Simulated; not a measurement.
# Si2Ni: field gradients as cell or settings change

More tests of how the quadrupolar parameters of Si2Ni respond to changes of cell, atoms or settings. The cell is a structure deposited in the COD. Its positions were relaxed in an earlier run. Planned: z stretched by -2 %, ions relaxed; z stretched by -1 %, ions relaxed; z stretched by +1 %, ions relaxed; z stretched by +2 %, ions relaxed.

Computed with an electronic-structure code (DFT, PBE, plane-wave PAW, default files, scalar-relativistic, frozen cores, unless a step's input says otherwise).

1 further run of the same task is left out (it didn't finish).

## 1. The system as given

The structure is cubic, space group Fm-3m (No. 225). The conventional cell has a = 5.406 Å, b = 5.406 Å, c = 5.406 Å, α = 90.00°, β = 90.00°, γ = 90.00°. Around Si (site symmetry -43m) lie 4 Ni at 2.34 Å. Around Ni (site symmetry m-3m) lie 8 Si at 2.34 Å.

Coordinates:

```xyz
3
Lattice="0.0000 2.7030 2.7030 2.7030 0.0000 2.7030 2.7030 2.7030 0.0000" Properties=species:S:1:pos:R:3 pbc="T T T"
Si    1.3515    1.3515    1.3515
Si    4.0545    4.0545    4.0545
Ni    0.0000    0.0000    0.0000
```

The earlier run gave: no gap over 0.1 eV on the mesh, largest force 0.000 eV/Å, pressure 3.4 GPa.

The printed gradients, by site:

```tsv
site	atoms	first shell	V_zz (10²¹ V/m²)	η	C_Q (MHz)
Si	1, 2	4 Ni at 2.34 Å, 6 Si at 2.70 Å	0.00	–	–
Ni	3	8 Si at 2.34 Å	0.00	–	0 (⁶¹Ni)
```

Conventions: |V_zz| ≥ |V_yy| ≥ |V_xx|, η = (V_xx − V_yy)/V_zz, C_Q = eQV_zz/h. Quadrupole moments are those of Pyykkö's year-2017 table. A dash under C_Q marks elements without a common quadrupolar isotope.

## 2. Z stretched by -2 %, ions relaxed

File input.yaml:

```yaml
crystal:
  lattice:
    - [0.0, 2.703, 2.64894]
    - [2.703, 0.0, 2.64894]
    - [2.703, 2.703, 0.0]
  atoms:
    - { symbol: Si, position: [0.25, 0.25, 0.25] }
    - { symbol: Si, position: [0.75, 0.75, 0.75] }
    - { symbol: Ni, position: [0.0, 0.0, 0.0], spin: 1.5 }
magnetization:
  spin_polarized: true
kpoints:
  mp_grid: { grid: [15, 15, 15] }
scf:
  occupations: { method: fermi_dirac, width: 0.05 }
hamiltonian:
  xc: pbe
  pseudopotentials: { kind: paw, frozen_core: stored }
output:
  forces: true
  stress: true
  populations: true
  efg: { quadrupole_moments_barn: { Ni: 0.162 } }
relax:
  f_tol: 0.02
  max_steps: 60
```

Command:

```console
$ dft run input.yaml --threads 1 --pin off --max-ram 3072MiB --backend cpu --events-out ev --progress --plain --runs-dir out
```

Output:

```text
Warning: output.stress: scf.convergence.dr2_threshold = 1e-7 eV (the SCF's general default) is looser than the 3e-10 eV advised for a printed stress (1e-10 eV for each atom of the cell: 3). What an SCF threshold leaves in a stress goes as its square root, and in the free energy as the threshold itself, and one threshold admits the most on a small cell: of the crystals measured, under no hybrid functional and no lock of the moments, on runs that ended without the residual-converged pass, on stresses that held no estimate of that error, the worst erred by over 100 MPa in a component at 1e-7 eV an atom and by under 5 at 1e-10. Every solve of this run answers to scf.convergence.dr2_threshold, and the tensor of one is reported: a single SCF on the reported geometry and on this run's grids (its basis.xc_grid and basis.ecutrho_ratio typed), with scf.convergence.dr2_threshold at 3e-10 eV or tighter, prints it and tightens no other solve. Else set scf.convergence.dr2_threshold to 3e-10 eV or tighter. The threshold is an SCF's pass mark: one that does not reach it within its budget of iterations ends unconverged, or closes short of it on a stop that the run arms, and scf.convergence.dr2_threshold's page says what that costs each kind of run
Warning: RAYON_NUM_THREADS=1 ignored (pool sized by the plan → 1); use --threads N
Engine: dft, x86_64-unknown-linux-gnu
Pseudopotentials: kind: paw
Pseudopotential: Si, paw, valence charge 4, recommended cutoff 420 eV (normal), Si.paw
Pseudopotential: Ni, paw, valence charge 18, recommended cutoff 420 eV (normal), Ni.paw
Functional definition: PBE
  parameter kappa = 0.804
  parameter beta = 0.06672455060314922
  exchange = pbe_x(kappa = kappa, mu = beta*pi^2/3)
  correlation = pbe_c(beta = beta)
Crystal: 3 atoms, lattice volume = 38.707 Å³
Basis set: ecut = 420 eV, 741 PW (Γ), exchange–correlation on 54×54×54 points (8 copies of the dense FFT grid, shifted against one another)
Bands: 18, of which v1, the nominal top of the filled ones, is band 13 counted from 1 (12 counted from 0)
Symmetry: 16 space group operations
Space group: I4/mmm (ITA 139), of the structure as read, at distance tolerance 3.4e-5 Å
Magnetic group: BNS 139.531 (UNI 1191), of the structure as read, at distance tolerance 3.4e-5 Å
k-points: 288 of 3375
Non-local potential: Si, projectors of the file, l = 0: 2, l = 1: 2, l = 2: 2
Non-local potential: Ni, projectors of the file, l = 0: 3, l = 1: 2, l = 2: 3, l = 3: 1
PAW form: soft (Blöchl's): semilocal exchange-correlation on the pseudo side does not see the compensation charge
PAW one-centre angular grid: Si, 110 points (default); XC on 64 Gauss nodes
PAW one-centre angular grid: Ni, 590 points (default); XC on 64 Gauss nodes
Initial density: superposition of atomic densities (chi_scale 0.1, normalization cell)
Starting moments: Σ|m| = 1.5 μB on 1 of 3 sites
Initial wavefunctions: pseudopotential atomic-orbital guess
Functional: x = pbe(κ = 0.804, μ = 0.2195149727645171), c = pbe(β = 0.06672455060314922)
SCF iter   1: F=—  HF=-7110.407435 eV  |F-HF|=—  |Δ(HF+E_count)|=         —  Δρ=9.11e-2 (↑9.11e-2 ↓4.12e-2)  dr2=1.50e0  dr2_m=1.20e0  M=0.312 μB ∫|m|=0.922 μB  β_m=0.30  ethr=3.10e-3  ⟨swp⟩=5.8  Hψ=51618  notcnv=0
Mixer restart at iter 1: flushing history
preconditioner: auto → Kerker (q_TF=auto, 2.553 Å⁻¹)  [metal: Δε(μ)=0.017 eV  Ē_g=8.965 eV  σ=0.050 eV  W_gap=0.08  n_scr=14 (ndim 8)  ℏωp=25.3 eV  f_vac=0.000  D(μ)=0.72/eV (n_scr^D=0)]
spin=Collinear: Kerker preconditioning applied to the charge; magnetization (m = ρ↑ − ρ↓) channel mixes plain (no charge-response kernel on spin).
SCF iter   2: F=—  HF=-7110.268542 eV  |F-HF|=—  |Δ(HF+E_count)|=   1.39e-1  Δρ=7.09e-2 (↑4.06e-2 ↓7.09e-2)  dr2=1.09e0  dr2_m=9.77e-1  M=0.257 μB ∫|m|=0.704 μB  β_m=0.48  ethr=3.10e-3  ⟨swp⟩=2.1  Hψ=21188  notcnv=0  defer=235
SCF iter   3: F=—  HF=-7111.642833 eV  |F-HF|=—  |Δ(HF+E_count)|=    1.37e0  Δρ=4.49e-2 (↑3.77e-2 ↓4.49e-2)  dr2=4.81e-1  dr2_m=5.41e-1  M=0.203 μB ∫|m|=0.512 μB  β_m=0.42  ethr=3.10e-3  ⟨swp⟩=2.5  Hψ=16773  notcnv=0  defer=231
SCF iter   4: F=—  HF=-7112.333701 eV  |F-HF|=—  |Δ(HF+E_count)|=   6.91e-1  Δρ=2.43e-2 (↑1.43e-2 ↓2.43e-2)  dr2=1.76e-1  dr2_m=1.19e-1  M=0.105 μB ∫|m|=0.229 μB  β_m=0.66  ethr=1.85e-3  ⟨swp⟩=2.3  Hψ=18955  notcnv=0  defer=142
SCF iter   5: F=—  HF=-7112.317696 eV  |F-HF|=—  |Δ(HF+E_count)|=         —  Δρ=1.22e-2 (↑1.22e-2 ↓1.12e-2)  dr2=1.31e-1  dr2_m=5.34e-4  M=0.007 μB ∫|m|=0.030 μB  β_m=0.66  ethr=6.76e-4  ⟨swp⟩=3.1  Hψ=20628  notcnv=0  defer=143
Mixer restart at iter 5: flushing history
SCF iter   6: F=—  HF=-7112.405308 eV  |F-HF|=—  |Δ(HF+E_count)|=   8.76e-2  Δρ=1.05e-2 (↑9.23e-3 ↓1.05e-2)  dr2=7.80e-2  dr2_m=2.26e-4  M=0.004 μB ∫|m|=0.016 μB  β_m=0.52  ethr=5.04e-4  ⟨swp⟩=2.2  Hψ=24750  notcnv=0  defer=96
SCF iter   7: F=—  HF=-7112.366806 eV  |F-HF|=—  |Δ(HF+E_count)|=   3.85e-2  Δρ=6.28e-3 (↑6.28e-3 ↓5.34e-3)  dr2=3.85e-2  dr2_m=1.65e-4  M=0.003 μB ∫|m|=0.015 μB  β_m=0.59  ethr=3.00e-4  ⟨swp⟩=2.4  Hψ=20280  notcnv=0  defer=95
SCF iter   8: F=—  HF=-7112.372915 eV  |F-HF|=—  |Δ(HF+E_count)|=   6.11e-3  Δρ=8.18e-4 (↑8.18e-4 ↓5.40e-4)  dr2=8.27e-4  dr2_m=2.33e-5  M=0.001 μB ∫|m|=0.005 μB  β_m=0.71  ethr=1.48e-4  ⟨swp⟩=2.5  Hψ=19341  notcnv=0  defer=94
SCF iter   9: F=—  HF=-7112.372996 eV  |F-HF|=—  |Δ(HF+E_count)|=   8.08e-5  Δρ=3.68e-4 (↑3.68e-4 ↓2.47e-4)  dr2=1.58e-4  dr2_m=7.56e-6  M=0.001 μB ∫|m|=0.002 μB  β_m=0.86  ethr=3.18e-6  ⟨swp⟩=1.9  Hψ=13743  notcnv=0  defer=94
SCF iter  10: F=—  HF=-7112.373066 eV  |F-HF|=—  |Δ(HF+E_count)|=   7.02e-5  Δρ=7.94e-5 (↑6.46e-5 ↓7.94e-5)  dr2=9.24e-6  dr2_m=3.43e-8  M=0.000 μB ∫|m|=0.000 μB  β_m=0.93  ethr=6.06e-7  ⟨swp⟩=2.0  Hψ=15552  notcnv=0  defer=94
SCF iter  11: F=—  HF=-7112.373071 eV  |F-HF|=—  |Δ(HF+E_count)|=   4.33e-6  Δρ=8.24e-5 (↑8.24e-5 ↓7.23e-5)  dr2=7.44e-6  dr2_m=1.13e-8  M=-0.000 μB ∫|m|=0.000 μB  β_m=0.96  ethr=3.55e-8  ⟨swp⟩=2.0  Hψ=12890  notcnv=0  defer=94
SCF iter  12: F=—  HF=-7112.373070 eV  |F-HF|=—  |Δ(HF+E_count)|=   3.48e-7  Δρ=1.78e-5 (↑1.78e-5 ↓1.70e-5)  dr2=3.57e-7  dr2_m=1.27e-10  M=0.000 μB ∫|m|=0.000 μB  β_m=0.96  ethr=2.86e-8  ⟨swp⟩=2.2  Hψ=14637  notcnv=0  defer=94
SCF iter  13: F=—  HF=-7112.373070 eV  |F-HF|=—  |Δ(HF+E_count)|=   2.80e-8  Δρ=6.98e-6 (↑6.62e-6 ↓6.98e-6)  dr2=5.33e-8  dr2_m=1.16e-11  M=0.000 μB ∫|m|=0.000 μB  β_m=0.98  ethr=1.37e-9  ⟨swp⟩=2.2  Hψ=12422  notcnv=0  defer=94
SCF iter  14: F=-7112.373070 eV  HF=-7112.373070 eV  |F-HF|=4.04e-10  |Δ(HF+E_count)|=   1.80e-9  Δρ=6.83e-7 (↑6.83e-7 ↓5.45e-7)  dr2=4.42e-10  dr2_m=2.01e-12  M=-0.000 μB ∫|m|=0.000 μB  ethr=2.05e-10  ⟨swp⟩=2.1  Hψ=32877  notcnv=0
WARN: the starting moments were not kept: the SCF closed with an absolute magnetisation of 1.3e-6 μB, where they sum to 1.5 μB in size (1 site). That is at most 0.1 of that sum. Measured as dr2_m measures the in/out step, that magnetisation stands 1.3e-12 eV from none, at or under the dr2_threshold of 1.0e-7 eV: it is no larger than a step whose dr2_m would equal this threshold. The system may hold no moment; this SCF shows only that its start led to no more than that. To try another start: raise the starting moments (crystal.atoms[].spin, magnetization.per_species, magnetization.initial_magnetization, or on a non-collinear deck that types none of these the spinor_matrix: blocks that start its atoms; where the total moment is fixed, keep their sum and leave initial_magnetization as it is; typed ones take the place of any that the run laid by itself, positive ones on a crystal's lanthanoids without a Hubbard term where scf.initial_density.shell_occupations: [] is typed) or, if the notice of its spin-set hold's release reads "site moments contracting" or "site moments show no strong build", lengthen the hold (scf.mixing.spin_hold: { on: { confirm: 4 } }). Each may lead to a state that holds a moment. A second SCF, from the converged charge density, with the starting moments and any scf.initial_density.shell_occupations laid on it anew, would have followed, and was not run: the deck does not ask for one (magnetization.retry_lost_moments is false, the default). To let it run, set magnetization.retry_lost_moments: true and run the deck again, where that key's refused combinations let it; where memory then withholds it, that run's warning says so.
SCF 1 converged in 14 iterations: F = -7112.373070 eV  dr2 = 4.42e-10
relax step   1: F+E_penalty+E_count = -7112.37307033 eV  Δ(F+E_penalty+E_count) = +0.000e0 eV  max|allowed force component| = 1.850e-17 eV/Å  Δτ_max = 0.0000 Å  (14 SCF iters, accepted)
NSCF: frozen V_eff on 288 k-points
the band table was solved once a step of the walk had ended and its energy, with any forces and stress, was formed, with the checks that follow a solve (51762 applications of the Hamiltonian). They found nothing against the state; the energy, forces and stress were not computed again (output.eigenvalues in the input reference)
SCF converged after 14 iterations
Magnetization: -0.0000 μB (13.0000 up, 13.0000 down)
Absolute magnetization: 0.0000 μB (∫|ρ↑−ρ↓|, with the PAW one-centre terms)
Spin contamination: 0.0000 ħ² per cell (⟨S²⟩ above its minimum at these occupations)
Per-site moments (μB) at R_I (Å): [(-4.810856950588657e-8, 0.9592133195114321), (-4.810856942969414e-8, 0.9592133195114319), (-4.941993128033468e-7, 0.9592133195114319)]
Free energy (F): -7112.373070 eV
Harris-Foulkes:  -7112.373070 eV  (|F-HF|=4.04e-10)
Internal energy: -7112.367242 eV  (E = F + TS)
E sigma→0 (E₀):  -7112.370156 eV
Entropy (-TS):   -0.005829 eV (-1.943 meV/atom)
Fermi energy:    13.667636 eV
--- Per-component energies (eV) ---
  E_band       = -337.495839
  E_kinetic    = 372.076249
  E_local      = -4878.756328  (includes V_loc(G=0)·N_el)
  E_nonlocal   = 679.208417
  E_hartree    = 2111.173936
  E_xc         = -200.036149
  E_vxc        = -209.510717  (∫ρ·V_xc dr)
  E_paw        = -2651.009541  (= ΣΔE_a)
  E_vpaw       = -522.859955  (= ΣTr[D̂ρ^β])
  E_aug_tail   = 0.000561  (compensation charges beyond the density's cutoff)
  E_ewald      = -2545.024387
  E_smearing   = -0.005829  (= −TS)
  E_closure    = 0.000000  (closes the sum)
  Σ components = -7112.373070   (vs F -7112.373070, Δ=0.00e0)
--- Forces (eV/Å), atoms counted from 1 ---
  atom   1  Si    -0.00000000    -0.00000000     0.00000000
  atom   2  Si    -0.00000000    -0.00000000     0.00000000
  atom   3  Ni    -0.00000000     0.00000000    -0.00000000
  max |Σ_I F_I| component: 5.55e-17 eV/Å
--- Stress (GPa, compression-positive) ---
        6.348706       0.000000       0.000000
        0.000000       6.348706       0.000000
        0.000000       0.000000       7.507999
  P = ⅓ Tr σ = 6.7351 GPa (67.351 kbar)
--- PAW observables at the nuclei: V_zz in 10²¹ V/m², potentials from the cell's mean, atoms counted from 1 ---
  atom   1  Si V_zz =    -0.111049   η = 0.0000   by run symmetry: allowed
            electrostatic potential = -1364.318436 V   contact ρ = 12810.646939 e/Å³   contact ρ_s (e/Å³): all electrons -0.000005, valence -0.000005
  atom   2  Si V_zz =    -0.111049   η = 0.0000   by run symmetry: allowed
            electrostatic potential = -1364.318436 V   contact ρ = 12810.646939 e/Å³   contact ρ_s (e/Å³): all electrons -0.000005, valence -0.000005
  atom   3  Ni V_zz =    +0.094822   η = 0.0000   by run symmetry: allowed   C_q = +0.3714 MHz
            electrostatic potential = -3571.325685 V   contact ρ = 130413.798576 e/Å³   contact ρ_s (e/Å³): all electrons +0.000004, valence +0.000002
--- Band table (eV; the first three rows and the last of 576) ---
  k-point 0 ↑: bands = ["-91.0758", "-51.4741", "-51.4726", "-51.4726", "-0.4278", "8.2497", "8.3198", "8.3198", "9.9918", "10.0512", "13.4987", "15.2155", "15.4747", "15.4747", "15.7873", "15.7873", "16.0051", "18.1749"]
  k-point 1 ↑: bands = ["-91.0758", "-51.4741", "-51.4726", "-51.4726", "-0.3607", "8.1542", "8.3050", "8.3404", "9.9788", "10.0377", "13.3935", "14.5296", "14.9661", "14.9940", "16.2737", "16.2893", "16.8925", "17.9236"]
  k-point 2 ↑: bands = ["-91.0758", "-51.4742", "-51.4727", "-51.4726", "-0.1604", "7.7775", "8.3638", "8.3984", "9.9472", "10.0043", "12.6720", "14.3251", "14.4160", "14.4357", "16.6067", "16.6768", "17.6915", "17.7935"]
  k-point 287 ↓: bands = ["-91.0758", "-51.4752", "-51.4730", "-51.4730", "3.8889", "5.4674", "5.9508", "8.7622", "8.9260", "9.9370", "9.9650", "10.2803", "10.4732", "13.2655", "15.0736", "20.6446", "21.8541", "22.8661"]
--- Relaxed structure (1 steps of the walk, 1 accepted, 0 SCFs on fresh bases) ---
  F+E_penalty+E_count = -7112.37307033 eV   max|allowed force component| = 1.850e-17 eV/Å
  atoms:
    - { symbol: Si, position: [0.25, 0.25, 0.25] }
    - { symbol: Si, position: [0.75, 0.75, 0.75] }
    - { symbol: Ni, position: [0.0, 0.0, 0.0] }
--- Löwdin populations: 3 sites ---
  site symbol       q [e]    m [muB]
     0     Si      4.0727    -0.0000
     1     Si      4.0727    -0.0000
     2     Ni     17.4832    -0.0000
  spilling = 0.014285 (of n_electrons = 26.000000)
```

Wall time 96 s (1 thread of Intel Xeon at 2.50GHz (Skylake/Cascade Lake), shared host); peak memory 0.68 GiB.

No atom moved: the forces were under the tolerance from the start.

At the end: no gap over 0.1 eV on the mesh, largest force 0.000 eV/Å, pressure 6.7 GPa.

Site by site (atoms counted from 1):

| site | atoms | first shell | V_zz (10²¹ V/m²) | η | C_Q (MHz) |
| --- | --- | --- | --- | --- | --- |
| Si | 1, 2 | 4 Ni at 2.33 Å, 6 Si at 2.65–2.70 Å | -0.11 | 0.00 | – |
| Ni | 3 | 8 Si at 2.33 Å | 0.095 | 0.00 | 0.371 (⁶¹Ni) |

Direction of the V_zz axis (Cartesian unit vector):

```tsv
site	atom	x	y	z
Si	1	0.00	0.00	1.00
Ni	3	0.00	0.00	1.00
```

## 3. Z stretched by -1 %, ions relaxed

Changes to input.yaml since step 2:

```diff
@@ -2,4 +2,4 @@
   lattice:
-    - [0.0, 2.703, 2.64894]
-    - [2.703, 0.0, 2.64894]
+    - [0.0, 2.703, 2.67597]
+    - [2.703, 0.0, 2.67597]
     - [2.703, 2.703, 0.0]
```

Command:

```console
$ dft run input.yaml --threads 1 --pin off --max-ram 3072MiB --backend cpu --events-out ev --progress --plain --runs-dir out
```

Output, cut to the lines that bear on the results:

```text
Warning: output.stress: scf.convergence.dr2_threshold = 1e-7 eV (the SCF's general default) is looser than the 3e-10 eV advised for a printed stress (1e-10 eV for each atom of the cell: 3). What an SCF threshold leaves in a stress goes as its square root, and in the free energy as the [...]
Warning: RAYON_NUM_THREADS=1 ignored (pool sized by the plan → 1); use --threads N
[...]
Pseudopotentials: kind: paw
Pseudopotential: Si, paw, valence charge 4, recommended cutoff 420 eV (normal), Si.paw
Pseudopotential: Ni, paw, valence charge 18, recommended cutoff 420 eV (normal), Ni.paw
Functional definition: PBE
[...]
Crystal: 3 atoms, lattice volume = 39.102 Å³
Basis set: ecut = 420 eV, 749 PW (Γ), exchange–correlation on 54×54×54 points (8 copies of the dense FFT grid, shifted against one another)
Bands: 18, of which v1, the nominal top of the filled ones, is band 13 counted from 1 (12 counted from 0)
Symmetry: 16 space group operations
Space group: I4/mmm (ITA 139), of the structure as read, at distance tolerance 3.4e-5 Å
Magnetic group: BNS 139.531 (UNI 1191), of the structure as read, at distance tolerance 3.4e-5 Å
k-points: 288 of 3375
[...]
WARN: the starting moments were not kept: the SCF closed with an absolute magnetisation of 8.0e-7 μB, where they sum to 1.5 μB in size (1 site). That is at most 0.1 of that sum. Measured as dr2_m measures the in/out step, that magnetisation stands 5.7e-13 eV from none, at or under the [...]
  atom   2  Si V_zz =    -0.044844   η = 0.0000   by run symmetry: allowed
            electrostatic potential = -1364.110747 V   contact ρ = 12810.830631 e/Å³   contact ρ_s (e/Å³): all electrons -0.000003, valence -0.000003
  atom   3  Ni V_zz =    +0.034486   η = 0.0000   by run symmetry: allowed   C_q = +0.1351 MHz
            electrostatic potential = -3571.160095 V   contact ρ = 130413.375166 e/Å³   contact ρ_s (e/Å³): all electrons +0.000003, valence +0.000001
--- Band table (eV; the first three rows and the last of 576) ---
  k-point 0 ↑: bands = ["-91.2131", "-51.6099", "-51.6096", "-51.6096", "-0.5094", "8.1585", "8.1933", "8.1933", "9.8823", "9.9116", "13.2344", "15.1074", "15.2356", "15.2356", "15.6611", "15.6611", "15.7712", "18.0854"]
[...]
--- Relaxed structure (1 steps of the walk, 1 accepted, 0 SCFs on fresh bases) ---
  F+E_penalty+E_count = -7112.38889366 eV   max|allowed force component| = 2.776e-17 eV/Å
  atoms:
    - { symbol: Si, position: [0.25, 0.25, 0.2500000000000001] }
    - { symbol: Si, position: [0.7500000000000001, 0.7500000000000001, 0.7500000000000001] }
    - { symbol: Ni, position: [0.0, 0.0, 0.0] }
--- Löwdin populations: 3 sites ---
  site symbol       q [e]    m [muB]
     0     Si      4.0747    -0.0000
     1     Si      4.0747    -0.0000
     2     Ni     17.4821    -0.0000
  spilling = 0.014175 (of n_electrons = 26.000000)
```

It took 98 s on 1 thread of Intel Xeon at 2.50GHz (Skylake/Cascade Lake), shared host; peak memory 0.69 GiB.

No atom moved: the forces were under the tolerance from the start.

At the end: no gap over 0.1 eV on the mesh, largest force 0.000 eV/Å, pressure 5.0 GPa.

Beside the values of step 2 (V_zz in 10²¹ V/m²):

```tsv
site	atoms	V_zz, step 2	V_zz, step 3	η, step 2	η, step 3
Si	1, 2	-0.11	-0.045	0.00	0.00
Ni	3	0.095	0.034	0.00	0.00
```

(Part 1 of 2 ends here.)
